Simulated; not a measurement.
# InH2+ (triplet): one geometry, many settings

What do other methods and options give for InH2+ (triplet) at this geometry, and how long do they take?

The runs use an electronic-structure code, Gaussian basis; the settings change from run to run.

9 further runs of the same task are left out: 2 for a known fault of the program, 2 that didn't finish, 5 set aside as unsound or not needed.

## 1. The system

The geometry is a PBE0/def2-TZVP stationary point (not a proven minimum). No spin-orbit coupling is included. Elements past krypton take def2 core potentials.

3 atoms, charge 1, spin multiplicity 3.

Atoms are counted from 1 here; the program's logs count them from 0.

Bond lengths: In1–H2 1.966 Å, In1–H3 1.966 Å. Angles: H2–In1–H3 71.1°.

Coordinates:

```
In    0.00000    0.00000   -0.02760
H     0.00000    1.14329    1.57221
H     0.00000   -1.14329    1.57221
```

## 2. MRCISD+Q(4,4)/def2-mTZVP

Input file in.yaml:

```yaml
crystal:
  periodic: [false, false, false]
  atoms:
    - {symbol: In, position_ang: [0.000000, 0.000000, -0.027604]}
    - {symbol: H, position_ang: [0.000000, 1.143293, 1.572214]}
    - {symbol: H, position_ang: [0.000000, -1.143293, 1.572214]}
basis:
  gaussian: {orbitals: def2-mTZVP}
total_charge: 1
magnetization: {spin_polarized: false, initial_magnetization: 2}
hamiltonian: {pseudopotentials: {relativity: scalar}}
correlation: {method: fic_mrcisd_q, electrons: outside_noble_gas, active_space: {window: {electrons: 4, orbitals: 4}, states: [{multiplicity: 3, weights: [0.5, 1]}]}}
accuracy: high
scf: {lower_state_search: light}
```

On the command line:

```console
dft run in.yaml --threads 1 --pin off --events-out ev --progress --plain --max-ram 2393MiB
```

Log (excerpt; [...] marks lines left out):

```text
Functional definition: HF
  name "HF"
  cite "Fock, Z. Phys. 61, 126 (1930) doi:10.1007/BF01340294"
  parent pbe
[...]
898 factors; integrals over basis functions are off by at most 3.0e-9 eV
[...]
mean field -5170.06612390 eV, -189.9964256567 hartree, gradient 2.1e-8 eV, S^2 2.000000; 0 other end points of the search recorded, 0 dependent functions left out
reference -5170.06612390 eV, -189.9964256567 hartree; 12, 10 occupied and 30, 32 virtual orbitals, 898 factors
state -5170.10374773 eV, -189.9978083070 hartree
state -5167.26598361 eV, -189.8935223988 hartree
contracted CI cycle   1: correlation 0.00000000 eV, 0.0000000000 hartree, residual 5.91e0 eV
contracted CI cycle   2: correlation -1.16512592 eV, -0.0428175878 hartree, residual 2.06e0 eV
contracted CI cycle   3: correlation -1.26876695 eV, -0.0466263254 hartree, residual 6.61e-1 eV
contracted CI cycle   4: correlation -1.27720733 eV, -0.0469365037 hartree, residual 1.85e-1 eV
contracted CI cycle   5: correlation -1.27786783 eV, -0.0469607765 hartree, residual 5.30e-2 eV
contracted CI cycle   6: correlation -1.27792196 eV, -0.0469627659 hartree, residual 1.49e-2 eV
contracted CI cycle   7: correlation -1.27792669 eV, -0.0469629396 hartree, residual 3.59e-3 eV
contracted CI cycle   8: correlation -1.27792703 eV, -0.0469629521 hartree, residual 9.34e-4 eV
contracted CI cycle   9: correlation -1.27792705 eV, -0.0469629529 hartree, residual 3.25e-4 eV
[...]
contracted CI cycle  12: correlation -1.27792705 eV, -0.0469629529 hartree, residual 5.55e-6 eV
contracted CI cycle  13: correlation -1.27792705 eV, -0.0469629529 hartree, residual 1.66e-6 eV
contracted CI cycle  14: correlation -1.27792705 eV, -0.0469629529 hartree, residual 4.87e-7 eV
state -5170.10374773 eV, -189.9978083070 hartree; corrected -5171.48328761 eV, -190.0485054622 hartree
contracted CI cycle   1: correlation 0.00000000 eV, 0.0000000000 hartree, residual 4.38e0 eV
contracted CI cycle   2: correlation -0.54409256 eV, -0.0199950326 hartree, residual 1.27e0 eV
contracted CI cycle   3: correlation -0.58096434 eV, -0.0213500456 hartree, residual 3.69e-1 eV
contracted CI cycle   4: correlation -0.58414856 eV, -0.0214670636 hartree, residual 1.02e-1 eV
contracted CI cycle   5: correlation -0.58436786 eV, -0.0214751228 hartree, residual 2.83e-2 eV
contracted CI cycle   6: correlation -0.58438254 eV, -0.0214756622 hartree, residual 8.06e-3 eV
contracted CI cycle   7: correlation -0.58438367 eV, -0.0214757039 hartree, residual 1.88e-3 eV
contracted CI cycle   8: correlation -0.58438375 eV, -0.0214757066 hartree, residual 4.22e-4 eV
contracted CI cycle   9: correlation -0.58438375 eV, -0.0214757068 hartree, residual 1.03e-4 eV
contracted CI cycle  10: correlation -0.58438375 eV, -0.0214757068 hartree, residual 2.79e-5 eV
contracted CI cycle  11: correlation -0.58438375 eV, -0.0214757068 hartree, residual 7.93e-6 eV
contracted CI cycle  12: correlation -0.58438375 eV, -0.0214757068 hartree, residual 2.00e-6 eV
state -5167.26598361 eV, -189.8935223988 hartree; corrected -5167.86579107 eV, -189.9155649166 hartree
Total energy: -5169.07162325 eV, -189.9598784318 hartree
Relativity: scalar
```

Wall time 1.6 s (1 thread of Arm Neoverse V2, shared host).

From the report: 8 determinants; active occupations (of the averaged states) 1.81, 1.00, 0.68, 0.51.

## 3. FCI/def2-SVP

Input file in.yaml:

```yaml
crystal:
  periodic: [false, false, false]
  atoms:
    - {symbol: In, position_ang: [0.000000, 0.000000, -0.027604]}
    - {symbol: H, position_ang: [0.000000, 1.143293, 1.572214]}
    - {symbol: H, position_ang: [0.000000, -1.143293, 1.572214]}
basis:
  gaussian: {orbitals: def2-SVP}
total_charge: 1
magnetization: {spin_polarized: false, initial_magnetization: 2}
correlation: {method: fci, electrons: outside_noble_gas}
accuracy: high
```

The command is unchanged.

Log:

```text
Functional definition: HF
  name "HF"
  cite "Fock, Z. Phys. 61, 126 (1930) doi:10.1007/BF01340294"
  parent pbe
  exchange = exact_x
  correlation = 0
849 factors; integrals over basis functions are off by at most 1.8e-9 eV
mean field evaluation 1: about -5169.7006 eV, gradient 4.9e0 eV
mean field evaluation 2: about -5169.7084 eV, gradient 4.8e0 eV
mean field evaluation 4: about -5170.0131 eV, gradient 5.1e-1 eV
mean field evaluation 8: about -5170.0261 eV, gradient 2.2e-2 eV
mean field evaluation 16: about -5170.0261 eV, gradient 1.1e-8 eV
mean field -5170.02609420 eV, -189.9949545922 hartree, gradient 1.1e-8 eV, S^2 2.000000; 0 other end points of the search recorded, 0 dependent functions left out
9 core orbitals not correlated: weight in the atoms' cores, before any rotation towards them, 0.999 or more for the frozen orbitals, at most 0.000 for the correlated occupied ones
reference -5170.02609420 eV, -189.9949545922 hartree; 3, 1 occupied and 24, 26 virtual orbitals, 849 factors
state -5171.61988133 eV, -190.0535251892 hartree
Total energy: -5171.61988133 eV, -190.0535251892 hartree
```

Run time: 1.1 s. Hardware: 1 thread of Arm Neoverse V2, shared host.

From the report: 31,988 determinants, symmetry B2.

## 4. CISD/def2-SVPD

in.yaml, as its differences from that of step 3:

```diff
@@ -7,6 +7,7 @@
 basis:
-  gaussian: {orbitals: def2-SVP}
+  gaussian: {orbitals: def2-SVPD}
 total_charge: 1
 magnetization: {spin_polarized: false, initial_magnetization: 2}
-correlation: {method: fci, electrons: outside_noble_gas}
-accuracy: high
+correlation: {active_space: {ras: {orbitals: [1, 2, 36], electrons: 4, max_holes: 2, max_particles: 2}, fixed_orbitals: true}}
+scf: {lower_state_search: off}
+output: {forces: true}
```

Same command.

Log (excerpt; [...] marks lines left out):

```text
Functional definition: HF
  name "HF"
  cite "Fock, Z. Phys. 61, 126 (1930) doi:10.1007/BF01340294"
  parent pbe
[...]
584 factors; integrals over basis functions are off by at most 2.7e-4 eV
[...]
mean field -5170.04354901 eV, -189.9955960446 hartree, gradient 1.9e-6 eV, S^2 2.000000; 0 other end points of the search recorded, 0 dependent functions left out
reference -5170.04354901 eV, -189.9955960446 hartree; 12, 10 occupied and 36, 38 virtual orbitals, 584 factors
state -5171.67506557 eV, -190.0555531723 hartree
[...]
Total energy: -5171.67506557 eV, -190.0555531723 hartree
Atom 0 at     0.000000     0.000000    -0.027604 Å, force     0.000000    -0.000000    -0.271267 eV/Å
Atom 1 at     0.000000     1.143293     1.572214 Å, force    -0.000000     0.054725     0.135634 eV/Å
Atom 2 at     0.000000    -1.143293     1.572214 Å, force    -0.000000    -0.054725     0.135634 eV/Å
Dipole moment:     0.000000    -0.000000     0.101020 e Å
Checks for a lower state left out: starts, cluster_reference, orbital_swaps, neighbouring_geometries, increment
```

Run time: 1.7 s. Hardware: 1 thread of Arm Neoverse V2, shared host.

From the report: 4,638 determinants.

## 5. CASSCF(4,5)/def2-mTZVP

Input file in.yaml:

```yaml
crystal:
  periodic: [false, false, false]
  atoms:
    - {symbol: In, position_ang: [0.000000, 0.000000, -0.027604]}
    - {symbol: H, position_ang: [0.000000, 1.143293, 1.572214]}
    - {symbol: H, position_ang: [0.000000, -1.143293, 1.572214]}
basis:
  gaussian: {orbitals: def2-mTZVP}
total_charge: 1
magnetization: {spin_polarized: false, initial_magnetization: 2}
correlation: {active_space: {window: {electrons: 4, orbitals: 5}}}
output: {forces: true}
```

Launched as before.

Log (excerpt; [...] marks lines left out):

```text
Functional definition: HF
  name "HF"
  cite "Fock, Z. Phys. 61, 126 (1930) doi:10.1007/BF01340294"
  parent pbe
[...]
509 factors; integrals over basis functions are off by at most 1.4e-4 eV
[...]
mean field -5170.06577056 eV, -189.9964126718 hartree, gradient 3.0e-6 eV, S^2 2.000000; 0 other end points of the search recorded, 0 dependent functions left out
reference -5170.06577056 eV, -189.9964126718 hartree; 12, 10 occupied and 30, 32 virtual orbitals, 509 factors
state -5171.12871979 eV, -190.0354753353 hartree
[...]
Total energy: -5171.12871979 eV, -190.0354753353 hartree
Atom 0 at     0.000000     0.000000    -0.027604 Å, force    -0.000000     0.000000    -0.394021 eV/Å
Atom 1 at     0.000000     1.143293     1.572214 Å, force     0.000000     0.149631     0.197011 eV/Å
Atom 2 at     0.000000    -1.143293     1.572214 Å, force     0.000000    -0.149631     0.197011 eV/Å
Dipole moment:    -0.000000     0.000000     0.088291 e Å
```

Wall time 1.4 s (1 thread of Arm Neoverse V2, shared host).

From the report: 100 determinants; active occupations 1.93, 1.01, 0.99, 0.04, 0.03.

## 6. CCSD(T)/def2-SVPD

in.yaml, as its differences from that of step 5:

```diff
@@ -7,6 +7,6 @@
 basis:
-  gaussian: {orbitals: def2-mTZVP}
+  gaussian: {orbitals: def2-SVPD}
 total_charge: 1
 magnetization: {spin_polarized: false, initial_magnetization: 2}
-correlation: {active_space: {window: {electrons: 4, orbitals: 5}}}
-output: {forces: true}
+hamiltonian: {xc: {name: PBE}}
+correlation: {method: ccsd_t, electrons: outside_noble_gas}
```

Launched as before.

Log (excerpt; [...] marks lines left out):

```text
Functional definition: PBE
  name "PBE"
  cite "Perdew, Burke & Ernzerhof, Phys. Rev. Lett. 77, 3865 (1996) doi:10.1103/PhysRevLett.77.3865"
  parent pbe
[...]
584 factors; integrals over basis functions are off by at most 2.7e-4 eV
[...]
mean field -5195.20001241 eV, -190.9200790231 hartree, gradient 1.2e-6 eV, S^2 2.000000; 0 other end points of the search recorded, 0 dependent functions left out
9 core orbitals not correlated: weight in the atoms' cores, before any rotation towards them, 0.997 or more for the frozen orbitals, at most 0.003 for the correlated occupied ones
reference -5169.69136108 eV, -189.9826533771 hartree; 3, 1 occupied and 36, 38 virtual orbitals, 584 factors
second order -1.01622114 eV of doubles, -0.33541563 eV of singles
cycle   1  -1.61848792 eV  change   -2.6e-1 eV  update   5.5e-2
[...]
cycle  10  -1.75847821 eV  change    2.5e-6 eV  update   3.5e-6
perturbative correction -0.02429428 eV, -0.0008927982 hartree
Total energy: -5171.47413357 eV, -190.0481690575 hartree
```

It took 1.7 s on 1 thread of Arm Neoverse V2, shared host.

From the report: correlation -1.7828 eV; T1 0.054; largest double amplitude 0.10. The orbitals are Kohn-Sham ones, so correlation energy and T1 don't compare with those on Hartree-Fock orbitals.

## 7. BCCD(T) on UHF/def2-mTZVP

Input file in.yaml:

```yaml
crystal:
  periodic: [false, false, false]
  atoms:
    - {symbol: In, position_ang: [0.000000, 0.000000, -0.027604]}
    - {symbol: H, position_ang: [0.000000, 1.143293, 1.572214]}
    - {symbol: H, position_ang: [0.000000, -1.143293, 1.572214]}
basis:
  gaussian: {orbitals: def2-mTZVP}
total_charge: 1
magnetization: {spin_polarized: true, initial_magnetization: 2}
correlation: {method: bccd_t, electrons: outside_noble_gas, diis_vectors: 2}
accuracy: high
```

Same command.

Log (excerpt; [...] marks lines left out):

```text
Functional definition: HF
  name "HF"
  cite "Fock, Z. Phys. 61, 126 (1930) doi:10.1007/BF01340294"
  parent pbe
[...]
898 factors; integrals over basis functions are off by at most 3.0e-9 eV
[...]
mean field -5170.51909291 eV, -190.0130719607 hartree, gradient 2.2e-8 eV, S^2 2.070249; 0 other end points of the search recorded, 0 dependent functions left out
9 core orbitals not correlated: weight in the atoms' cores, before any rotation towards them, 0.997 or more for the frozen orbitals, at most 0.003 for the correlated occupied ones
reference -5170.51909291 eV, -190.0130719607 hartree; 3, 1 occupied and 30, 32 virtual orbitals, 898 factors
second order -0.63889116 eV of doubles, -0.00000000 eV of singles
cycle   1  -0.85100562 eV  change   -2.1e-1 eV  update   5.5e-2
[...]
cycle  28  -1.05092951 eV  change   9.8e-11 eV  update  3.0e-10
perturbative correction -0.01623165 eV, -0.0005965023 hartree
Total energy: -5171.58625408 eV, -190.0522894103 hartree
```

Wall time 1.7 s (1 thread of Arm Neoverse V2, shared host).

From the report: ⟨S²⟩ of the determinant 2.070 (pure triplet: 2.00); correlation -1.0672 eV; largest double amplitude 0.10.

## 8. The runs in one table

```tsv
level	correlated	functions	energy (eV)	time
MRCISD+Q(4,4)/def2-mTZVP (mean of several states, relativity set)	outside noble gas	42	-5169.0716	1.6 s
FCI/def2-SVP	outside noble gas	36	-5171.6199	1.1 s
CISD/def2-SVPD	outside noble gas	48	-5171.6751	1.7 s
CASSCF(4,5)/def2-mTZVP		42	-5171.1287	1.4 s
CCSD(T)/def2-SVPD (on PBE orbitals)	outside noble gas	48	-5171.4741	1.7 s
BCCD(T) on UHF/def2-mTZVP	outside noble gas	42	-5171.5863	1.7 s
```

## 9. What came out

| quantity | value |
| --- | --- |
| runs | 6 |
| quickest | FCI/def2-SVP, 1.1 s |
| slowest | CCSD(T)/def2-SVPD (on PBE orbitals), 1.7 s |

What this shows: Total energies in different bases, with other cores or another treatment of relativity can't be set against each other. The times lie within a factor of two.
